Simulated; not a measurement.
**CHGa (triplet): the correlation ladder, cc-pVDZ**

Aim: climb from Hartree-Fock through coupled cluster and multireference methods for CHGa (triplet) at one geometry and basis, and see what each rung misses.

Program: an electronic-structure code, Gaussian basis. Level of theory: cc-pVDZ, core rule «outside noble gas», up to 15 orbitals frozen. These are calculated values, not measurements.

To be run: UHF; CCSD(T) on ROHF; CCSD(T) on UHF; BCCD(T) on ROHF; CISD as a restricted active space (open shells left free, so some higher excitations enter); CCSDT(Q) on ROHF; CCSDT(Q) on UHF; CISDTQ; CCSDTQ on ROHF; CCSDTQ on UHF; CASSCF and MRCISD+Q, 8 electrons in 9 orbitals; CASSCF and MRCISD+Q(relaxed), 8 electrons in 9 orbitals; CASSCF and NEVPT2, 8 electrons in 9 orbitals; Full CI.

11 further runs of the same task are left out: 4 for a known fault of the program, 1 that didn't finish, 6 set aside as unsound or not needed. Runs told in other sessions of the task aren't counted.

### 1 The system

The geometry is a PBE0/def2-TZVP stationary point (not a proven minimum). No spin-orbit coupling is included. The filled d shell of Ga may be among the frozen orbitals whatever the setting's name suggests.

3 atoms, charge 0, spin multiplicity 3.

Atoms are counted from 1 here; the program's logs count them from 0.

Bond lengths: C1–Ga2 1.902 Å, Ga2–H3 1.572 Å. Angles: C1–Ga2–H3 180.0°.

In the tables R marks a restricted open-shell determinant and U an unrestricted one; 'valence' is the active space of 8 electrons in 9 orbitals; energies count from the table's Hartree-Fock row.

### 2 UHF

File in.yaml:

```yaml
crystal:
  periodic: [false, false, false]
  atoms:
    - {symbol: C, position_ang: [0.000000, 0.000000, 1.791800]}
    - {symbol: Ga, position_ang: [0.000000, 0.000000, -0.109800]}
    - {symbol: H, position_ang: [0.000000, 0.000000, -1.682000]}
basis:
  gaussian: {orbitals: cc-pVDZ}
magnetization: {spin_polarized: true, initial_magnetization: 2}
hamiltonian: {xc: hf}
output: {orbitals: {seedname: orbitals}}
```

Launch:

```bash
dft run in.yaml --threads 1 --pin off --events-out ev --progress --plain --max-ram 3328MiB --backend cpu
```

The log of the run:

```text
Functional definition: HF
  name "HF"
  cite "Fock, Z. Phys. 61, 126 (1930) doi:10.1007/BF01340294"
  parent pbe
  exchange = exact_x
  correlation = 0
499 factors; integrals over basis functions are off by at most 9.9e-4 eV
mean field evaluation 1: about -53373.7355 eV, gradient 1.1e1 eV
mean field evaluation 2: about -53373.7393 eV, gradient 1.1e1 eV
mean field evaluation 4: about -53374.6100 eV, gradient 1.5e0 eV
mean field evaluation 8: about -53374.6347 eV, gradient 5.8e-3 eV
mean field evaluation 16: about -53374.3077 eV, gradient 1.3e0 eV
mean field evaluation 32: about -53373.3515 eV, gradient 2.8e0 eV
mean field evaluation 64: about -53374.1582 eV, gradient 2.0e-1 eV
mean field evaluation 96: about -53366.8461 eV, gradient 5.2e0 eV
mean field -53374.63469709 eV, -1961.4816464914 hartree, gradient 2.1e-5 eV, S^2 2.009688; 2 other end points of the search recorded, 0 dependent functions left out
reference -53374.63469709 eV, -1961.4816464914 hartree; 20, 18 occupied and 26, 28 virtual orbitals, 499 factors
Total energy: -53374.63469709 eV, -1961.4816464914 hartree
```

Run time: 1.6 s. Hardware: 1 thread of AMD EPYC 7R13, shared host.

From the report: ⟨S²⟩ of the determinant 2.010 (pure triplet: 2.00).

### 3 CCSD(T) on ROHF

Changes to in.yaml since step 2:

```diff
@@ -8,4 +8,3 @@
   gaussian: {orbitals: cc-pVDZ}
-magnetization: {spin_polarized: true, initial_magnetization: 2}
-hamiltonian: {xc: hf}
-output: {orbitals: {seedname: orbitals}}
+magnetization: {spin_polarized: false, initial_magnetization: 2}
+correlation: {method: ccsd_t, electrons: outside_noble_gas}
```

Same command.

The log of the run (excerpt; [...] marks lines left out):

```text
Functional definition: HF
  name "HF"
  cite "Fock, Z. Phys. 61, 126 (1930) doi:10.1007/BF01340294"
  parent pbe
[...]
499 factors; integrals over basis functions are off by at most 9.9e-4 eV
[...]
mean field -53374.54051827 eV, -1961.4781854836 hartree, gradient 2.7e-6 eV, S^2 2.000000; 6 other end points of the search recorded, 0 dependent functions left out
[...]
determinant -53374.54051827 eV, -1961.4781854836 hartree, with singles and doubles -53379.30008256 eV, -1961.6530962450 hartree
determinant -53373.26704876 eV, -1961.4313863423 hartree, with singles and doubles -53378.30108581 eV, -1961.6163837917 hartree
determinant -53371.59155876 eV, -1961.3698132204 hartree, with singles and doubles -53375.95498652 eV, -1961.5301662328 hartree
15 core orbitals not correlated: weight in the atoms' cores, before any rotation towards them, 0.993 or more for the frozen orbitals, at most 0.005 for the correlated occupied ones
reference -53374.54051827 eV, -1961.4781854836 hartree; 5, 3 occupied and 26, 28 virtual orbitals, 499 factors
second order -3.91532017 eV of doubles, -0.05717380 eV of singles
cycle   1  -4.75988777 eV  change   -3.2e-4 eV  update   1.2e-3
[...]
cycle   9  -4.76021286 eV  change    7.8e-8 eV  update   2.1e-6
perturbative correction -0.20784069 eV, -0.0076380046 hartree
Total energy: -53379.50857182 eV, -1961.6607580841 hartree
```

Run time: 3.2 s. Hardware: 1 thread of AMD EPYC 7R13, shared host.

From the report: correlation -4.9681 eV; T1 0.034; largest double amplitude 0.07.

### 4 CCSD(T) on UHF

Changes to in.yaml since step 3:

```diff
@@ -8,3 +8,3 @@
   gaussian: {orbitals: cc-pVDZ}
-magnetization: {spin_polarized: false, initial_magnetization: 2}
+magnetization: {spin_polarized: true, initial_magnetization: 2}
 correlation: {method: ccsd_t, electrons: outside_noble_gas}
```

The command is unchanged.

The log of the run (excerpt; [...] marks lines left out):

```text
Functional definition: HF
  name "HF"
  cite "Fock, Z. Phys. 61, 126 (1930) doi:10.1007/BF01340294"
  parent pbe
[...]
499 factors; integrals over basis functions are off by at most 9.9e-4 eV
[...]
mean field -53374.63469709 eV, -1961.4816464914 hartree, gradient 3.5e-6 eV, S^2 2.009688; 14 other end points of the search recorded, 0 dependent functions left out
determinant -53374.63469709 eV, -1961.4816464914 hartree, with singles and doubles -53379.30517749 eV, -1961.6532834801 hartree
determinant -53374.16022324 eV, -1961.4642098989 hartree, with singles and doubles -53378.29212667 eV, -1961.6160545493 hartree
determinant -53371.79097020 eV, -1961.3771414555 hartree, with singles and doubles -53375.96242093 eV, -1961.5304394424 hartree
determinant -53371.77453291 eV, -1961.3765373962 hartree, with singles and doubles -53375.74157435 eV, -1961.5223234805 hartree
determinant -53371.65208019 eV, -1961.3720373419 hartree, with singles and doubles -53375.64460987 eV, -1961.5187601014 hartree
determinant -53371.04089062 eV, -1961.3495765393 hartree, with singles and doubles -53375.25920283 eV, -1961.5045966539 hartree
15 core orbitals not correlated: weight in the atoms' cores, before any rotation towards them, 0.992 or more for the frozen orbitals, at most 0.005 for the correlated occupied ones
reference -53374.63469709 eV, -1961.4816464914 hartree; 5, 3 occupied and 26, 28 virtual orbitals, 499 factors
second order -3.86319864 eV of doubles, -0.00000000 eV of singles
cycle   1  -4.67086173 eV  change   -3.8e-4 eV  update   1.4e-3
[...]
cycle   9  -4.67122186 eV  change    1.2e-6 eV  update   2.0e-6
perturbative correction -0.20511124 eV, -0.0075376992 hartree
Total energy: -53379.51103020 eV, -1961.6608484277 hartree
```

Wall time 9 s (1 thread of AMD EPYC 7R13, shared host).

From the report: ⟨S²⟩ of the determinant 2.010 (pure triplet: 2.00); correlation -4.8763 eV; T1 0.035; largest double amplitude 0.07.

### 5 BCCD(T) on ROHF

Changes to in.yaml since step 4:

```diff
@@ -8,3 +8,3 @@
   gaussian: {orbitals: cc-pVDZ}
-magnetization: {spin_polarized: true, initial_magnetization: 2}
-correlation: {method: ccsd_t, electrons: outside_noble_gas}
+magnetization: {spin_polarized: false, initial_magnetization: 2}
+correlation: {method: bccd_t, electrons: outside_noble_gas}
```

The command is unchanged.

The log of the run (excerpt; [...] marks lines left out):

```text
Functional definition: HF
  name "HF"
  cite "Fock, Z. Phys. 61, 126 (1930) doi:10.1007/BF01340294"
  parent pbe
[...]
499 factors; integrals over basis functions are off by at most 9.9e-4 eV
[...]
mean field -53374.54051827 eV, -1961.4781854836 hartree, gradient 2.7e-6 eV, S^2 2.000000; 6 other end points of the search recorded, 0 dependent functions left out
[...]
determinant -53374.54051827 eV, -1961.4781854836 hartree, with singles and doubles -53379.30008256 eV, -1961.6530962450 hartree
determinant -53373.26704876 eV, -1961.4313863423 hartree, with singles and doubles -53378.30108581 eV, -1961.6163837917 hartree
determinant -53371.59155876 eV, -1961.3698132204 hartree, with singles and doubles -53375.95498652 eV, -1961.5301662328 hartree
15 core orbitals not correlated: weight in the atoms' cores, before any rotation towards them, 0.993 or more for the frozen orbitals, at most 0.005 for the correlated occupied ones
reference -53374.54051827 eV, -1961.4781854836 hartree; 5, 3 occupied and 26, 28 virtual orbitals, 499 factors
second order -3.91532017 eV of doubles, -0.05717380 eV of singles
cycle   1  -4.73585934 eV  change    2.4e-2 eV  update   1.9e-2
[...]
cycle  10  -4.73751273 eV  change    1.3e-6 eV  update   7.3e-6
perturbative correction -0.22410011 eV, -0.0082355272 hartree
Total energy: -53379.50213112 eV, -1961.6605213926 hartree
```

It took 3.2 s on 1 thread of AMD EPYC 7R13, shared host.

From the report: correlation -4.9616 eV; largest double amplitude 0.07.

### 6 CISD as a restricted active space (open shells left free, so some higher excitations enter)

Changes to in.yaml since step 5:

```diff
@@ -9,2 +9,2 @@
 magnetization: {spin_polarized: false, initial_magnetization: 2}
-correlation: {method: bccd_t, electrons: outside_noble_gas}
+correlation: {active_space: {ras: {orbitals: [3, 2, 26], electrons: 8, max_holes: 2, max_particles: 2}, fixed_orbitals: true}}
```

Launched as before.

The log of the run:

```text
Functional definition: HF
  name "HF"
  cite "Fock, Z. Phys. 61, 126 (1930) doi:10.1007/BF01340294"
  parent pbe
  exchange = exact_x
  correlation = 0
499 factors; integrals over basis functions are off by at most 9.9e-4 eV
mean field evaluation 1: about -53373.8839 eV, gradient 1.2e1 eV
mean field evaluation 2: about -53373.8876 eV, gradient 1.2e1 eV
mean field evaluation 4: about -53374.4942 eV, gradient 3.4e0 eV
mean field evaluation 8: about -53374.5405 eV, gradient 2.7e-4 eV
mean field evaluation 16: about -53374.3946 eV, gradient 2.3e0 eV
mean field evaluation 32: about -53373.2663 eV, gradient 2.1e-1 eV
mean field -53374.54051827 eV, -1961.4781854836 hartree, gradient 2.7e-6 eV, S^2 2.000000; 5 other end points of the search recorded, 0 dependent functions left out
reference -53374.54051827 eV, -1961.4781854836 hartree; 20, 18 occupied and 26, 28 virtual orbitals, 499 factors
state -53379.03076165 eV, -1961.6431988842 hartree
Total energy: -53379.03076165 eV, -1961.6431988842 hartree
```

It took 1.6 s on 1 thread of AMD EPYC 7R13, shared host.

From the report: 14,768 determinants.

### 7 CCSDT(Q) on ROHF

Changes to in.yaml since step 6:

```diff
@@ -9,2 +9,2 @@
 magnetization: {spin_polarized: false, initial_magnetization: 2}
-correlation: {active_space: {ras: {orbitals: [3, 2, 26], electrons: 8, max_holes: 2, max_particles: 2}, fixed_orbitals: true}}
+correlation: {method: ccsdt_q, electrons: outside_noble_gas}
```

The command is unchanged.

The log of the run (excerpt; [...] marks lines left out):

```text
Functional definition: HF
  name "HF"
  cite "Fock, Z. Phys. 61, 126 (1930) doi:10.1007/BF01340294"
  parent pbe
[...]
875 factors; integrals over basis functions are off by at most 1.5e-7 eV
[...]
mean field -53374.54065393 eV, -1961.4781904690 hartree, gradient 2.9e-6 eV, S^2 2.000000; 6 other end points of the search recorded, 0 dependent functions left out
[...]
determinant -53374.54065393 eV, -1961.4781904690 hartree, with singles and doubles -53379.30023489 eV, -1961.6531018430 hartree
determinant -53373.26718495 eV, -1961.4313913472 hartree, with singles and doubles -53378.30123204 eV, -1961.6163891653 hartree
determinant -53371.59170227 eV, -1961.3698184943 hartree, with singles and doubles -53375.95502685 eV, -1961.5301677149 hartree
15 core orbitals not correlated: weight in the atoms' cores, before any rotation towards them, 0.993 or more for the frozen orbitals, at most 0.005 for the correlated occupied ones
reference -53374.54065393 eV, -1961.4781904690 hartree; 5, 3 occupied and 26, 28 virtual orbitals, 875 factors
second order -3.91534422 eV of doubles, -0.05717428 eV of singles
cycle   1  -4.47258685 eV  change   -5.0e-1 eV  update   9.5e-2
[...]
cycle  20  -5.01484603 eV  change   -3.6e-7 eV  update   4.1e-7
perturbative correction -0.01836561 eV, -0.0006749237 hartree
Total energy: -53379.57386557 eV, -1961.6631575851 hartree
```

Run time: 10 s. Hardware: 1 thread of AMD EPYC 7R13, shared host.

From the report: correlation -5.0332 eV; T1 0.035; largest double amplitude 0.09.

### 8 CCSDT(Q) on UHF

Changes to in.yaml since step 7:

```diff
@@ -8,3 +8,3 @@
   gaussian: {orbitals: cc-pVDZ}
-magnetization: {spin_polarized: false, initial_magnetization: 2}
+magnetization: {spin_polarized: true, initial_magnetization: 2}
 correlation: {method: ccsdt_q, electrons: outside_noble_gas}
```

The command is unchanged.

The log of the run (excerpt; [...] marks lines left out):

```text
Functional definition: HF
  name "HF"
  cite "Fock, Z. Phys. 61, 126 (1930) doi:10.1007/BF01340294"
  parent pbe
[...]
875 factors; integrals over basis functions are off by at most 1.5e-7 eV
[...]
mean field -53374.63483387 eV, -1961.4816515179 hartree, gradient 3.9e-6 eV, S^2 2.009688; 14 other end points of the search recorded, 0 dependent functions left out
determinant -53374.63483387 eV, -1961.4816515179 hartree, with singles and doubles -53379.30533009 eV, -1961.6532890882 hartree
determinant -53374.16035983 eV, -1961.4642149184 hartree, with singles and doubles -53378.29227338 eV, -1961.6160599407 hartree
determinant -53371.79111461 eV, -1961.3771467626 hartree, with singles and doubles -53375.96259228 eV, -1961.5304457395 hartree
determinant -53371.77468229 eV, -1961.3765428860 hartree, with singles and doubles -53375.74173572 eV, -1961.5223294104 hartree
determinant -53371.65224629 eV, -1961.3720434458 hartree, with singles and doubles -53375.64478249 eV, -1961.5187664452 hartree
determinant -53371.04106190 eV, -1961.3495828339 hartree, with singles and doubles -53375.25938782 eV, -1961.5046034523 hartree
15 core orbitals not correlated: weight in the atoms' cores, before any rotation towards them, 0.992 or more for the frozen orbitals, at most 0.005 for the correlated occupied ones
reference -53374.63483387 eV, -1961.4816515179 hartree; 5, 3 occupied and 26, 28 virtual orbitals, 875 factors
second order -3.86322151 eV of doubles, -0.00000000 eV of singles
cycle   1  -4.36499843 eV  change   -5.0e-1 eV  update   9.7e-2
[...]
cycle  21  -4.92346886 eV  change   -3.3e-7 eV  update   3.3e-7
perturbative correction -0.02124069 eV, -0.0007805810 hartree
Total energy: -53379.57954343 eV, -1961.6633662424 hartree
```

Run time: 17 s. Hardware: 1 thread of AMD EPYC 7R13, shared host.

From the report: ⟨S²⟩ of the determinant 2.010 (pure triplet: 2.00); correlation -4.9447 eV; T1 0.036; largest double amplitude 0.09.

### 9 CISDTQ

Changes to in.yaml since step 8:

```diff
@@ -8,3 +8,3 @@
   gaussian: {orbitals: cc-pVDZ}
-magnetization: {spin_polarized: true, initial_magnetization: 2}
-correlation: {method: ccsdt_q, electrons: outside_noble_gas}
+magnetization: {spin_polarized: false, initial_magnetization: 2}
+correlation: {active_space: {ras: {orbitals: [3, 2, 26], electrons: 8, max_holes: 4, max_particles: 4}, fixed_orbitals: true}}
```

Launch:

```bash
dft run in.yaml --threads 2 --pin off --events-out ev --progress --plain --max-ram 49920MiB --backend cuda --devices 0, --max-vram 37GiB
```

The log of the run:

```text
Functional definition: HF
  name "HF"
  cite "Fock, Z. Phys. 61, 126 (1930) doi:10.1007/BF01340294"
  parent pbe
  exchange = exact_x
  correlation = 0
499 factors; integrals over basis functions are off by at most 9.9e-4 eV
mean field evaluation 1: about -53373.8839 eV, gradient 1.2e1 eV
mean field evaluation 2: about -53373.8876 eV, gradient 1.2e1 eV
mean field evaluation 4: about -53374.4945 eV, gradient 3.4e0 eV
mean field evaluation 8: about -53374.5405 eV, gradient 2.7e-4 eV
mean field evaluation 16: about -53374.3938 eV, gradient 2.4e0 eV
mean field evaluation 32: about -53373.2663 eV, gradient 2.1e-1 eV
mean field -53374.54051827 eV, -1961.4781854836 hartree, gradient 2.7e-6 eV, S^2 2.000000; 5 other end points of the search recorded, 0 dependent functions left out
reference -53374.54051827 eV, -1961.4781854836 hartree; 20, 18 occupied and 26, 28 virtual orbitals, 499 factors
state -53379.54768158 eV, -1961.6621953413 hartree
Total energy: -53379.54768158 eV, -1961.6621953413 hartree
```

Run time: 22 s. Hardware: 1 × H100 (card shared with other runs) with 2 threads of AMD EPYC 7R13, shared host; peak host memory 0.82 GiB.

From the report: 4,293,188 determinants.

### 10 CCSDTQ on ROHF

Changes to in.yaml since step 9:

```diff
@@ -9,2 +9,2 @@
 magnetization: {spin_polarized: false, initial_magnetization: 2}
-correlation: {active_space: {ras: {orbitals: [3, 2, 26], electrons: 8, max_holes: 4, max_particles: 4}, fixed_orbitals: true}}
+correlation: {method: ccsdtq, electrons: outside_noble_gas}
```

The command is unchanged.

The log of the run (excerpt; [...] marks lines left out):

```text
Functional definition: HF
  name "HF"
  cite "Fock, Z. Phys. 61, 126 (1930) doi:10.1007/BF01340294"
  parent pbe
[...]
875 factors; integrals over basis functions are off by at most 1.5e-7 eV
[...]
mean field -53374.54065393 eV, -1961.4781904690 hartree, gradient 3.0e-6 eV, S^2 2.000000; 6 other end points of the search recorded, 0 dependent functions left out
[...]
determinant -53374.54065393 eV, -1961.4781904690 hartree, with singles and doubles -53379.30023363 eV, -1961.6531017967 hartree
determinant -53373.26718495 eV, -1961.4313913472 hartree, with singles and doubles -53378.30123238 eV, -1961.6163891777 hartree
determinant -53371.59170227 eV, -1961.3698184943 hartree, with singles and doubles -53375.95502492 eV, -1961.5301676442 hartree
15 core orbitals not correlated: weight in the atoms' cores, before any rotation towards them, 0.993 or more for the frozen orbitals, at most 0.005 for the correlated occupied ones
reference -53374.54065393 eV, -1961.4781904690 hartree; 5, 3 occupied and 26, 28 virtual orbitals, 875 factors
second order -3.91534422 eV of doubles, -0.05717428 eV of singles
cycle   1  -4.47258862 eV  change   -5.0e-1 eV  update   9.5e-2
[...]
cycle  22  -5.03409878 eV  change   -3.2e-7 eV  update   7.0e-7
Total energy: -53379.57475271 eV, -1961.6631901868 hartree
```

Wall time 30 s (1 × H100 (card shared with other runs) with 2 threads of AMD EPYC 7R13, shared host); peak host memory 0.84 GiB.

From the report: correlation -5.0341 eV; T1 0.034; largest double amplitude 0.09.

### 11 CCSDTQ on UHF

Changes to in.yaml since step 10:

```diff
@@ -8,3 +8,3 @@
   gaussian: {orbitals: cc-pVDZ}
-magnetization: {spin_polarized: false, initial_magnetization: 2}
+magnetization: {spin_polarized: true, initial_magnetization: 2}
 correlation: {method: ccsdtq, electrons: outside_noble_gas}
```

Same command.

The log of the run (excerpt; [...] marks lines left out):

```text
Functional definition: HF
  name "HF"
  cite "Fock, Z. Phys. 61, 126 (1930) doi:10.1007/BF01340294"
  parent pbe
[...]
875 factors; integrals over basis functions are off by at most 1.5e-7 eV
[...]
mean field -53374.63483387 eV, -1961.4816515179 hartree, gradient 3.9e-6 eV, S^2 2.009688; 14 other end points of the search recorded, 0 dependent functions left out
determinant -53374.63483387 eV, -1961.4816515179 hartree, with singles and doubles -53379.30532854 eV, -1961.6532890311 hartree
determinant -53374.16035983 eV, -1961.4642149184 hartree, with singles and doubles -53378.29227089 eV, -1961.6160598491 hartree
determinant -53371.79111461 eV, -1961.3771467626 hartree, with singles and doubles -53375.96259045 eV, -1961.5304456721 hartree
determinant -53371.77468229 eV, -1961.3765428860 hartree, with singles and doubles -53375.74173460 eV, -1961.5223293695 hartree
determinant -53371.65224629 eV, -1961.3720434458 hartree, with singles and doubles -53375.64477867 eV, -1961.5187663048 hartree
determinant -53371.04106190 eV, -1961.3495828339 hartree, with singles and doubles -53375.25938313 eV, -1961.5046032797 hartree
15 core orbitals not correlated: weight in the atoms' cores, before any rotation towards them, 0.992 or more for the frozen orbitals, at most 0.005 for the correlated occupied ones
reference -53374.63483387 eV, -1961.4816515179 hartree; 5, 3 occupied and 26, 28 virtual orbitals, 875 factors
second order -3.86322151 eV of doubles, -0.00000000 eV of singles
cycle   1  -4.36500016 eV  change   -5.0e-1 eV  update   9.7e-2
[...]
cycle  22  -4.94221734 eV  change   -3.2e-7 eV  update   7.9e-7
Total energy: -53379.57705121 eV, -1961.6632746550 hartree
```

Wall time 25 s (1 × H100 (card shared with other runs) with 2 threads of AMD EPYC 7R13, shared host); peak host memory 0.85 GiB.

From the report: ⟨S²⟩ of the determinant 2.010 (pure triplet: 2.00); correlation -4.9422 eV; T1 0.036; largest double amplitude 0.09.

(Continued in part 2 of 2.)
